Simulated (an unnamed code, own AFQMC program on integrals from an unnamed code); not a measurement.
# SiGe₃H₁₀+ (doublet): AFQMC on the coupled-cluster ladder as a vertical ion, def2-TZVP

Aim: compute SiGe₃H₁₀+ (doublet) with auxiliary-field quantum Monte Carlo on the same integrals as coupled cluster, and set the energies side by side.

Program: unnamed code, Gaussian basis, and an in-house AFQMC program on its integrals; all values are calculated. Level of theory: def2-TZVP, frozen cores. These are calculated values, not measurements.

The runs, in order: PBE (unrestricted); CCSD(T) on UHF; r2SCAN (unrestricted); CCSD(T) on UHF; PBE0 (unrestricted); MP2 on UHF; B3LYP (unrestricted); wB97M-V (unrestricted); B2PLYP (unrestricted); Phaseless AFQMC, CISD trial on UHF.

2 further runs of the same task are left out: 2 that didn't finish.

## Step 1: The geometry

The geometry is that of the parent species, a PBE0/def2-SVP stationary point (not a proven minimum); the ion is not relaxed. No spin-orbit coupling is included. The filled d shell of Ge may be among the frozen orbitals whatever the setting's name suggests; the logs give the count.

14 atoms, charge 1, spin multiplicity 2.

Atoms are counted from 1 here; the program's logs count them from 0.

Bond lengths: Si1–Ge2 2.385 Å, Si1–H5 1.495 Å, Si1–H6 1.495 Å, Si1–H7 1.495 Å, Ge2–Ge3 2.432 Å, Ge2–H8 1.543 Å, Ge2–H9 1.543 Å, Ge3–Ge4 2.427 Å, Ge3–H10 1.543 Å, Ge3–H11 1.544 Å, Ge4–H12 1.540 Å, Ge4–H13 1.540 Å, Ge4–H14 1.540 Å. Angles: Ge2–Si1–H5 111.0°, Ge2–Si1–H6 109.7°, Ge2–Si1–H7 109.7°, H5–Si1–H6 108.9°, H5–Si1–H7 108.8°, H6–Si1–H7 108.7°, Si1–Ge2–Ge3 110.9°, Si1–Ge2–H8 109.7°, Si1–Ge2–H9 109.9°, Ge3–Ge2–H8 109.0°, Ge3–Ge2–H9 109.6°, H8–Ge2–H9 107.7°, Ge2–Ge3–Ge4 111.5°, Ge2–Ge3–H10 109.9°, Ge2–Ge3–H11 109.0°, Ge4–Ge3–H10 109.5°, Ge4–Ge3–H11 109.2°, H10–Ge3–H11 107.7° and more.

As a file:

```
Si    1.1093    1.9774   -1.0753
Ge    0.0579   -0.0856   -1.6481
Ge   -1.3759   -0.8600    0.1569
Ge   -0.1100   -1.2564    2.1894
H     1.9892    2.4560   -2.1852
H     0.0686    3.0152   -0.8008
H     1.9400    1.7950    0.1547
H     1.1329   -1.1558   -1.9305
H    -0.7782    0.0910   -2.9331
H    -2.0945   -2.1589   -0.2647
H    -2.4565    0.2073    0.4326
H     0.9687   -2.3270    1.9421
H     0.5842    0.0418    2.6410
H    -1.0357   -1.7400    3.3211
```

## Step 2: PBE (unrestricted)

Contents of in.yaml:

```yaml
crystal:
  periodic: [false, false, false]
  atoms:
    - {symbol: Si, position_ang: [1.109325, 1.977409, -1.075343]}
    - {symbol: Ge, position_ang: [0.057932, -0.085590, -1.648061]}
    - {symbol: Ge, position_ang: [-1.375886, -0.860017, 0.156919]}
    - {symbol: Ge, position_ang: [-0.110041, -1.256417, 2.189409]}
    - {symbol: H, position_ang: [1.989176, 2.455966, -2.185206]}
    - {symbol: H, position_ang: [0.068614, 3.015164, -0.800838]}
    - {symbol: H, position_ang: [1.940030, 1.795005, 0.154691]}
    - {symbol: H, position_ang: [1.132921, -1.155772, -1.930503]}
    - {symbol: H, position_ang: [-0.778157, 0.090999, -2.933136]}
    - {symbol: H, position_ang: [-2.094549, -2.158904, -0.264679]}
    - {symbol: H, position_ang: [-2.456487, 0.207320, 0.432561]}
    - {symbol: H, position_ang: [0.968650, -2.326987, 1.942075]}
    - {symbol: H, position_ang: [0.584178, 0.041825, 2.641003]}
    - {symbol: H, position_ang: [-1.035715, -1.740012, 3.321098]}
basis:
  gaussian: {orbitals: def2-TZVP}
total_charge: 1
magnetization: {spin_polarized: true, initial_magnetization: 1}
hamiltonian: {xc: {name: PBE}}
output: {orbitals: {seedname: orbitals}}
```

On the command line:

```bash
> dft run in.yaml --threads 2 --pin off --events-out ev --progress --plain --max-ram 11520MiB --backend cpu
```

The program printed:

```text
Functional definition: PBE
  name "PBE"
  cite "Perdew, Burke & Ernzerhof, Phys. Rev. Lett. 77, 3865 (1996) doi:10.1103/PhysRevLett.77.3865"
  parent pbe
  parameter kappa = 0.804
  parameter beta = 0.06672455060314922
  exchange = pbe_x(kappa = kappa, mu = beta*pi^2/3)
  correlation = pbe_c(beta = beta)
1766 factors; their error is unknown
mean field evaluation 1: about -177553.5460 eV, gradient 2.8e1 eV
mean field evaluation 2: about -177550.2654 eV, gradient 3.8e1 eV
mean field evaluation 4: about -177555.7169 eV, gradient 8.6e0 eV
mean field evaluation 8: about -177556.3766 eV, gradient 4.2e-1 eV
mean field evaluation 16: about -177556.3320 eV, gradient 2.1e-3 eV
mean field evaluation 32: about -177553.7620 eV, gradient 9.8e0 eV
mean field -177556.33196169 eV, -6525.0748475876 hartree, gradient 1.2e-5 eV, S^2 0.752837; 6 other end points of the search recorded, 0 dependent functions left out
reference -177556.33202023 eV, -6525.0748497391 hartree; 60, 59 occupied and 181, 182 virtual orbitals, 1766 factors
Total energy: -177556.33202023 eV, -6525.0748497391 hartree
```

It took 22 s on 2 threads of AMD EPYC 7R13 (Zen 3), shared host; peak memory 5.7 GiB.

From the report: ⟨S²⟩ of the determinant 0.753 (pure doublet: 0.75).

## Step 3: CCSD(T) on UHF

Changes to in.yaml since step 2:

```diff
@@ -21,3 +21,2 @@
 magnetization: {spin_polarized: true, initial_magnetization: 1}
-hamiltonian: {xc: {name: PBE}}
-output: {orbitals: {seedname: orbitals}}
+correlation: {method: ccsd_t, electrons: outside_noble_gas, hamiltonian_folder: ham}
```

On the command line:

```bash
> dft run in.yaml --threads 2 --pin off --events-out ev --progress --plain --max-ram 34560MiB --backend cuda --devices 0, --max-vram 37GiB
```

The program printed:

```text
Functional definition: HF
  name "HF"
  cite "Fock, Z. Phys. 61, 126 (1930) doi:10.1007/BF01340294"
  parent pbe
  exchange = exact_x
  correlation = 0
1691 factors; integrals over basis functions are off by at most 9.2e-4 eV
mean field evaluation 1: about -177430.7844 eV, gradient 1.4e1 eV
mean field evaluation 2: about -177430.7965 eV, gradient 1.4e1 eV
mean field evaluation 4: about -177433.0884 eV, gradient 3.0e0 eV
mean field evaluation 8: about -177433.1624 eV, gradient 2.1e-1 eV
mean field evaluation 16: about -177433.1704 eV, gradient 2.5e-6 eV
mean field evaluation 32: about -177433.1703 eV, gradient 2.0e-2 eV
mean field evaluation 64: about -177433.1695 eV, gradient 1.8e-1 eV
mean field evaluation 96: about -177431.3717 eV, gradient 3.3e-1 eV
mean field evaluation 128: about -177430.7120 eV, gradient 2.5e-1 eV
mean field evaluation 160: about -177430.5100 eV, gradient 4.8e0 eV
mean field -177433.17037678 eV, -6520.5487428243 hartree, gradient 2.5e-6 eV, S^2 0.779063; 7 other end points of the search recorded, 0 dependent functions left out
determinant -177433.17037678 eV, -6520.5487428243 hartree, with singles and doubles -177447.88331176 eV, -6521.0894332120 hartree
determinant -177432.08467813 eV, -6520.5088441348 hartree, with singles and doubles -177447.22110370 eV, -6521.0650975145 hartree
determinant -177431.38101293 eV, -6520.4829849154 hartree, with singles and doubles -177446.53031663 eV, -6521.0397115579 hartree
determinant -177430.69185109 eV, -6520.4576586852 hartree, with singles and doubles -177445.48791095 eV, -6521.0014038560 hartree
47 core orbitals not correlated: weight in the atoms' cores, before any rotation towards them, 0.999 or more for the frozen orbitals, at most 0.000 for the correlated occupied ones
reference -177433.17037678 eV, -6520.5487428243 hartree; 13, 12 occupied and 181, 182 virtual orbitals, 1691 factors
second order -12.03531318 eV of doubles, -0.00000000 eV of singles
cycle   1  -14.47627924 eV  change   -8.1e-1 eV  update   2.9e-2
cycle   2  -14.49481427 eV  change   -1.9e-2 eV  update   7.7e-3
cycle   3  -14.50059982 eV  change   -5.8e-3 eV  update   3.7e-3
cycle   4  -14.50310622 eV  change   -2.5e-3 eV  update   2.3e-3
cycle   5  -14.50413904 eV  change   -1.0e-3 eV  update   1.8e-3
cycle   6  -14.50467870 eV  change   -5.4e-4 eV  update   1.1e-3
cycle   7  -14.50467023 eV  change    8.5e-6 eV  update   5.6e-4
cycle   8  -14.50440478 eV  change    2.7e-4 eV  update   3.3e-4
cycle   9  -14.50427250 eV  change    1.3e-4 eV  update   2.4e-4
cycle  10  -14.50433458 eV  change   -6.2e-5 eV  update   1.5e-4
cycle  11  -14.50439584 eV  change   -6.1e-5 eV  update   1.1e-4
cycle  12  -14.50443315 eV  change   -3.7e-5 eV  update   9.3e-5
cycle  13  -14.50442463 eV  change    8.5e-6 eV  update   6.8e-5
cycle  14  -14.50440283 eV  change    2.2e-5 eV  update   3.6e-5
cycle  15  -14.50439850 eV  change    4.3e-6 eV  update   1.8e-5
perturbative correction -0.49674351 eV, -0.0182549875 hartree
Total energy: -177448.17151880 eV, -6521.1000246253 hartree
```

Wall time 31 s (1 × NVIDIA H100 80GB HBM3 with 2 threads of AMD EPYC 7R13 (Zen 3), shared host); peak host memory 5.7 GiB.

From the report: ⟨S²⟩ of the determinant 0.779 (pure doublet: 0.75); correlation -15.0011 eV; T1 0.020; largest double amplitude 0.03.

This run also writes the integrals to the folder ham.

## Step 4: r2SCAN (unrestricted)

Changes to in.yaml since step 3:

```diff
@@ -21,2 +21,2 @@
 magnetization: {spin_polarized: true, initial_magnetization: 1}
-correlation: {method: ccsd_t, electrons: outside_noble_gas, hamiltonian_folder: ham}
+hamiltonian: {xc: {name: r2SCAN}}
```

On the command line:

```bash
> dft run in.yaml --threads 2 --pin off --events-out ev --progress --plain --max-ram 11520MiB --backend cpu
```

The program printed:

```text
Functional definition: r2SCAN
  name "r2SCAN"
  cite "Furness, Kaplan, Ning, Perdew & Sun, J. Phys. Chem. Lett. 11, 8208 (2020) doi:10.1021/acs.jpclett.0c02405"
  cite "Furness, Kaplan, Ning, Perdew & Sun, J. Phys. Chem. Lett. 11, 9248 (2020) doi:10.1021/acs.jpclett.0c03077"
  parent r2scan
  parameter k0 = 0.174
  parameter k1 = 0.065
  parameter a1 = 4.9479
  exchange = r2scan_x(k0 = k0, k1 = k1, a1 = a1)
  correlation = r2scan_c
1766 factors; their error is unknown
mean field evaluation 1: about -177583.4350 eV, gradient 2.1e1 eV
mean field evaluation 2: about -177581.2831 eV, gradient 2.8e1 eV
mean field evaluation 4: about -177584.9197 eV, gradient 5.8e0 eV
mean field evaluation 8: about -177585.1796 eV, gradient 3.0e-1 eV
mean field evaluation 16: about -177585.1470 eV, gradient 3.1e-3 eV
mean field evaluation 32: about -177582.3862 eV, gradient 1.0e1 eV
mean field -177585.14697262 eV, -6526.1337797080 hartree, gradient 1.2e-5 eV, S^2 0.757493; 6 other end points of the search recorded, 0 dependent functions left out
reference -177585.14699268 eV, -6526.1337804451 hartree; 60, 59 occupied and 181, 182 virtual orbitals, 1766 factors
Total energy: -177585.14699268 eV, -6526.1337804451 hartree
```

It took 40 s on 2 threads of AMD EPYC 7R13 (Zen 3), shared host; peak memory 5.7 GiB.

From the report: ⟨S²⟩ of the determinant 0.757 (pure doublet: 0.75).

## Step 5: CCSD(T) on UHF

Changes to in.yaml since step 4:

```diff
@@ -18,5 +18,5 @@
 basis:
-  gaussian: {orbitals: def2-TZVP}
+  gaussian: {orbitals: def2-TZVPP}
 total_charge: 1
 magnetization: {spin_polarized: true, initial_magnetization: 1}
-hamiltonian: {xc: {name: r2SCAN}}
+correlation: {method: ccsd_t, electrons: outside_noble_gas}
```

On the command line:

```bash
> dft run in.yaml --threads 2 --pin off --events-out ev --progress --plain --max-ram 34560MiB --backend cuda --devices 0, --max-vram 37GiB
```

The program printed:

```text
Functional definition: HF
  name "HF"
  cite "Fock, Z. Phys. 61, 126 (1930) doi:10.1007/BF01340294"
  parent pbe
  exchange = exact_x
  correlation = 0
1952 factors; integrals over basis functions are off by at most 8.7e-4 eV
mean field evaluation 1: about -177430.8336 eV, gradient 1.4e1 eV
mean field evaluation 2: about -177430.8392 eV, gradient 1.4e1 eV
mean field evaluation 4: about -177433.1375 eV, gradient 3.1e0 eV
mean field evaluation 8: about -177433.2125 eV, gradient 2.1e-1 eV
mean field evaluation 16: about -177433.2206 eV, gradient 1.3e-6 eV
mean field evaluation 32: about -177433.2203 eV, gradient 3.1e-2 eV
mean field evaluation 64: about -177433.1226 eV, gradient 1.2e0 eV
mean field evaluation 96: about -177431.4441 eV, gradient 7.5e-1 eV
mean field evaluation 128: about -177430.8106 eV, gradient 7.6e-1 eV
mean field evaluation 160: about -177429.2266 eV, gradient 9.0e0 eV
mean field evaluation 192: about -177432.1355 eV, gradient 2.3e-4 eV
mean field -177433.22057030 eV, -6520.5505874022 hartree, gradient 1.3e-6 eV, S^2 0.779236; 7 other end points of the search recorded, 0 dependent functions left out
determinant -177433.22057030 eV, -6520.5505874022 hartree, with singles and doubles -177448.74060808 eV, -6521.1209382707 hartree
determinant -177432.13554832 eV, -6520.5107135796 hartree, with singles and doubles -177448.06463310 eV, -6521.0960966484 hartree
determinant -177431.43059992 eV, -6520.4848072038 hartree, with singles and doubles -177447.36002739 eV, -6521.0702028661 hartree
determinant -177430.74347703 eV, -6520.4595559032 hartree, with singles and doubles -177446.29623458 eV, -6521.0311092014 hartree
47 core orbitals not correlated: weight in the atoms' cores, before any rotation towards them, 0.999 or more for the frozen orbitals, at most 0.000 for the correlated occupied ones
reference -177433.22057030 eV, -6520.5505874022 hartree; 13, 12 occupied and 266, 267 virtual orbitals, 1952 factors
second order -12.76861089 eV of doubles, -0.00000000 eV of singles
cycle   1  -15.09579836 eV  change    -1.1e0 eV  update   3.1e-2
cycle   2  -15.11671178 eV  change   -2.1e-2 eV  update   8.0e-3
cycle   3  -15.12168127 eV  change   -5.0e-3 eV  update   3.8e-3
cycle   4  -15.12380363 eV  change   -2.1e-3 eV  update   2.4e-3
cycle   5  -15.12523287 eV  change   -1.4e-3 eV  update   1.9e-3
cycle   6  -15.12576055 eV  change   -5.3e-4 eV  update   1.2e-3
cycle   7  -15.12575242 eV  change    8.1e-6 eV  update   6.0e-4
cycle   8  -15.12553228 eV  change    2.2e-4 eV  update   3.3e-4
cycle   9  -15.12538256 eV  change    1.5e-4 eV  update   2.4e-4
cycle  10  -15.12539516 eV  change   -1.3e-5 eV  update   1.5e-4
cycle  11  -15.12546656 eV  change   -7.1e-5 eV  update   1.1e-4
cycle  12  -15.12550895 eV  change   -4.2e-5 eV  update   9.4e-5
cycle  13  -15.12549811 eV  change    1.1e-5 eV  update   7.1e-5
cycle  14  -15.12547729 eV  change    2.1e-5 eV  update   3.7e-5
cycle  15  -15.12547602 eV  change    1.3e-6 eV  update   1.5e-5
perturbative correction -0.52270472 eV, -0.0192090442 hartree
Total energy: -177448.86875105 eV, -6521.1256474379 hartree
```

Run time: 47 s. Hardware: 1 × NVIDIA H100 80GB HBM3 with 2 threads of AMD EPYC 7R13 (Zen 3), shared host; peak host memory 5.7 GiB.

From the report: ⟨S²⟩ of the determinant 0.779 (pure doublet: 0.75); correlation -15.6482 eV; T1 0.019; largest double amplitude 0.03.

## Step 6: PBE0 (unrestricted)

Changes to in.yaml since step 5:

```diff
@@ -18,5 +18,6 @@
 basis:
-  gaussian: {orbitals: def2-TZVPP}
+  gaussian: {orbitals: def2-TZVP}
 total_charge: 1
 magnetization: {spin_polarized: true, initial_magnetization: 1}
-correlation: {method: ccsd_t, electrons: outside_noble_gas}
+hamiltonian: {xc: {name: PBE0}}
+output: {orbitals: {seedname: orbitals}}
```

On the command line:

```bash
> dft run in.yaml --threads 2 --pin off --events-out ev --progress --plain --max-ram 11520MiB --backend cpu
```

The program printed:

```text
Functional definition: PBE0
  name "PBE0"
  cite "Adamo & Barone, J. Chem. Phys. 110, 6158 (1999) doi:10.1063/1.478522"
  cite "Perdew, Burke & Ernzerhof, Phys. Rev. Lett. 77, 3865 (1996) doi:10.1103/PhysRevLett.77.3865"
  parent pbe
  parameter a = 0.25
  parameter kappa = 0.804
  parameter beta = 0.06672455060314922
  exchange = (1 - a)*pbe_x(kappa = kappa, mu = beta*pi^2/3) + a*exact_x
  correlation = pbe_c(beta = beta)
1911 factors; their error is unknown
mean field evaluation 1: about -177559.7260 eV, gradient 1.8e1 eV
mean field evaluation 2: about -177559.6987 eV, gradient 1.9e1 eV
mean field evaluation 4: about -177560.8638 eV, gradient 1.7e0 eV
mean field evaluation 8: about -177560.8743 eV, gradient 2.1e-1 eV
mean field evaluation 16: about -177561.7165 eV, gradient 8.1e-3 eV
mean field evaluation 32: about -177561.6711 eV, gradient 2.1e0 eV
mean field -177561.71645836 eV, -6525.2727241906 hartree, gradient 3.6e-5 eV, S^2 0.757001; 4 other end points of the search recorded, 0 dependent functions left out
reference -177561.71650159 eV, -6525.2727257791 hartree; 60, 59 occupied and 181, 182 virtual orbitals, 1911 factors
Total energy: -177561.71650159 eV, -6525.2727257791 hartree
```

Wall time 33 s (2 threads of AMD EPYC 7R13 (Zen 3), shared host); peak memory 5.7 GiB.

From the report: ⟨S²⟩ of the determinant 0.757 (pure doublet: 0.75).

## Step 7: MP2 on UHF

Changes to in.yaml since step 6:

```diff
@@ -18,6 +18,5 @@
 basis:
-  gaussian: {orbitals: def2-TZVP}
+  gaussian: {orbitals: "def2-QZVPP.json"}
 total_charge: 1
 magnetization: {spin_polarized: true, initial_magnetization: 1}
-hamiltonian: {xc: {name: PBE0}}
-output: {orbitals: {seedname: orbitals}}
+correlation: {method: mp2, electrons: outside_noble_gas}
```

On the command line:

```bash
> dft run in.yaml --threads 2 --pin off --events-out ev --progress --plain --max-ram 34560MiB --backend cuda --devices 0, --max-vram 37GiB
```

The program printed:

```text
Functional definition: HF
  name "HF"
  cite "Fock, Z. Phys. 61, 126 (1930) doi:10.1007/BF01340294"
  parent pbe
  exchange = exact_x
  correlation = 0
3946 factors; integrals over basis functions are off by at most 8.3e-4 eV
mean field evaluation 1: about -177434.4320 eV, gradient 1.4e1 eV
mean field evaluation 2: about -177434.4316 eV, gradient 1.4e1 eV
mean field evaluation 4: about -177436.8527 eV, gradient 3.0e0 eV
mean field evaluation 8: about -177436.9252 eV, gradient 2.4e-1 eV
mean field evaluation 16: about -177436.9321 eV, gradient 2.4e-6 eV
mean field -177436.93214702 eV, -6520.6869853305 hartree, gradient 2.4e-6 eV, S^2 0.779371; 3 other end points of the search recorded, 0 dependent functions left out
47 core orbitals not correlated: weight in the atoms' cores, before any rotation towards them, 0.999 or more for the frozen orbitals, at most 0.000 for the correlated occupied ones
reference -177436.93214702 eV, -6520.6869853305 hartree; 13, 12 occupied and 577, 578 virtual orbitals, 3946 factors
second order -13.59433851 eV of doubles, -0.00000000 eV of singles
Total energy: -177450.52648553 eV, -6521.1865680562 hartree
```

It took 18 s on 1 × NVIDIA H100 80GB HBM3 with 2 threads of AMD EPYC 7R13 (Zen 3), shared host; peak host memory 5.7 GiB.

From the report: ⟨S²⟩ of the determinant 0.779 (pure doublet: 0.75).

## Step 8: B3LYP (unrestricted)

Changes to in.yaml since step 7:

```diff
@@ -18,5 +18,5 @@
 basis:
-  gaussian: {orbitals: "def2-QZVPP.json"}
+  gaussian: {orbitals: def2-TZVP}
 total_charge: 1
 magnetization: {spin_polarized: true, initial_magnetization: 1}
-correlation: {method: mp2, electrons: outside_noble_gas}
+hamiltonian: {xc: {name: B3LYP}}
```

On the command line:

```bash
> dft run in.yaml --threads 2 --pin off --events-out ev --progress --plain --max-ram 11520MiB --backend cpu
```

The program printed:

```text
Functional definition: B3LYP
  name "B3LYP"
  cite "Stephens, Devlin, Chabalowski & Frisch, J. Phys. Chem. 98, 11623 (1994) doi:10.1021/j100096a001"
  cite "Becke, Phys. Rev. A 38, 3098 (1988) doi:10.1103/PhysRevA.38.3098"
  cite "Lee, Yang & Parr, Phys. Rev. B 37, 785 (1988) doi:10.1103/PhysRevB.37.785"
  cite "Vosko, Wilk & Nusair, Can. J. Phys. 58, 1200 (1980) doi:10.1139/p80-159"
  parameter a0 = 0.2
  parameter ax = 0.72
  parameter ac = 0.81
  exchange = (1 - a0 - ax)*slater_x + ax*b88_x + a0*exact_x
  correlation = (1 - ac)*vwn_rpa_c + ac*lyp_c
1868 factors; their error is unknown
mean field evaluation 1: about -177589.0545 eV, gradient 2.2e1 eV
mean field evaluation 2: about -177588.7408 eV, gradient 2.4e1 eV
mean field evaluation 4: about -177590.6265 eV, gradient 2.6e0 eV
mean field evaluation 8: about -177590.6556 eV, gradient 1.3e-1 eV
mean field evaluation 16: about -177591.3202 eV, gradient 2.1e-3 eV
mean field evaluation 32: about -177591.1502 eV, gradient 1.9e0 eV
mean field -177591.32020955 eV, -6526.3606419807 hartree, gradient 2.9e-5 eV, S^2 0.754828; 5 other end points of the search recorded, 0 dependent functions left out
reference -177591.32058165 eV, -6526.3606556550 hartree; 60, 59 occupied and 181, 182 virtual orbitals, 1868 factors
Total energy: -177591.32058165 eV, -6526.3606556550 hartree
```

Wall time 36 s (2 threads of AMD EPYC 7R13 (Zen 3), shared host); peak memory 5.7 GiB.

From the report: ⟨S²⟩ of the determinant 0.755 (pure doublet: 0.75).

## Step 9: wB97M-V (unrestricted)

Changes to in.yaml since step 8:

```diff
@@ -21,2 +21,3 @@
 magnetization: {spin_polarized: true, initial_magnetization: 1}
-hamiltonian: {xc: {name: B3LYP}}
+hamiltonian: {xc: {name: wB97M-V}}
+output: {orbitals: {seedname: orbitals}}
```

The command is unchanged.

The program printed:

```text
Functional definition: wB97M-V
  name "wB97M-V"
  cite "Mardirossian & Head-Gordon, J. Chem. Phys. 144, 214110 (2016) doi:10.1063/1.4952647"
  cite "Becke, J. Chem. Phys. 107, 8554 (1997) doi:10.1063/1.475007"
  cite "Vydrov & Van Voorhis, J. Chem. Phys. 133, 244103 (2010) doi:10.1063/1.3521275"
  # Of w^i u^j: cxij and so on, Table III.
  parameter omega = 0.3/bohr
  parameter cx = 0.15
  parameter cx01 = 1.007
  parameter cx10 = 0.259
  parameter css00 = 0.443
  parameter css04 = -1.437
  parameter css10 = -4.535
  parameter css20 = -3.390
  parameter css43 = 4.278
  parameter cos00 = 1.000
  parameter cos10 = 1.358
  parameter cos20 = 2.924
  parameter cos21 = -8.812
  parameter cos60 = -1.390
  parameter cos61 = 9.142
  parameter b = 6.0
  parameter c = 0.01
  gx(w, u) = 1 - cx + cx01*u + cx10*w
  gss(w, u) = css00 + css04*u^4 + css10*w + css20*w^2 + css43*w^4*u^3
  gos(w, u) = cos00 + cos10*w + (cos20 + cos21*u)*w^2 + (cos60 + cos61*u)*w^6
  exchange = spin_sum(e_x_unif_sr(omega)*gx(b97_w, b97_u_x)) + cx*exact_x_sr(omega) + exact_x_lr(omega)
  correlation = spin_sum(e_c_pw_mod_same_spin*gss(b97_w, b97_u_same))
      + integral(e_c_pw_mod_opposite_spin*gos(b97_w_opposite, b97_u_opposite)) + vv10(b, c)
1850 factors; their error is unknown
440 factors; integrals over basis functions are off by at most 9.0e-6 eV
mean field evaluation 1: about -177573.7886 eV, gradient 1.7e1 eV
mean field evaluation 2: about -177574.4624 eV, gradient 1.5e1 eV
mean field evaluation 4: about -177574.8404 eV, gradient 5.7e-1 eV
mean field evaluation 8: about -177574.8581 eV, gradient 1.1e-1 eV
mean field evaluation 16: about -177575.3494 eV, gradient 1.6e-2 eV
mean field evaluation 32: about -177575.3495 eV, gradient 8.9e-5 eV
mean field -177575.34948984 eV, -6525.7737288566 hartree, gradient 2.1e-5 eV, S^2 0.757226; 4 other end points of the search recorded, 0 dependent functions left out
reference -177575.34955734 eV, -6525.7737313372 hartree; 60, 59 occupied and 181, 182 virtual orbitals, 1850 factors
Total energy: -177575.34955734 eV, -6525.7737313372 hartree
```

Wall time 2.5 min (2 threads of AMD EPYC 7R13 (Zen 3), shared host); peak memory 5.7 GiB.

From the report: ⟨S²⟩ of the determinant 0.757 (pure doublet: 0.75).

[end of part 1 of 2]
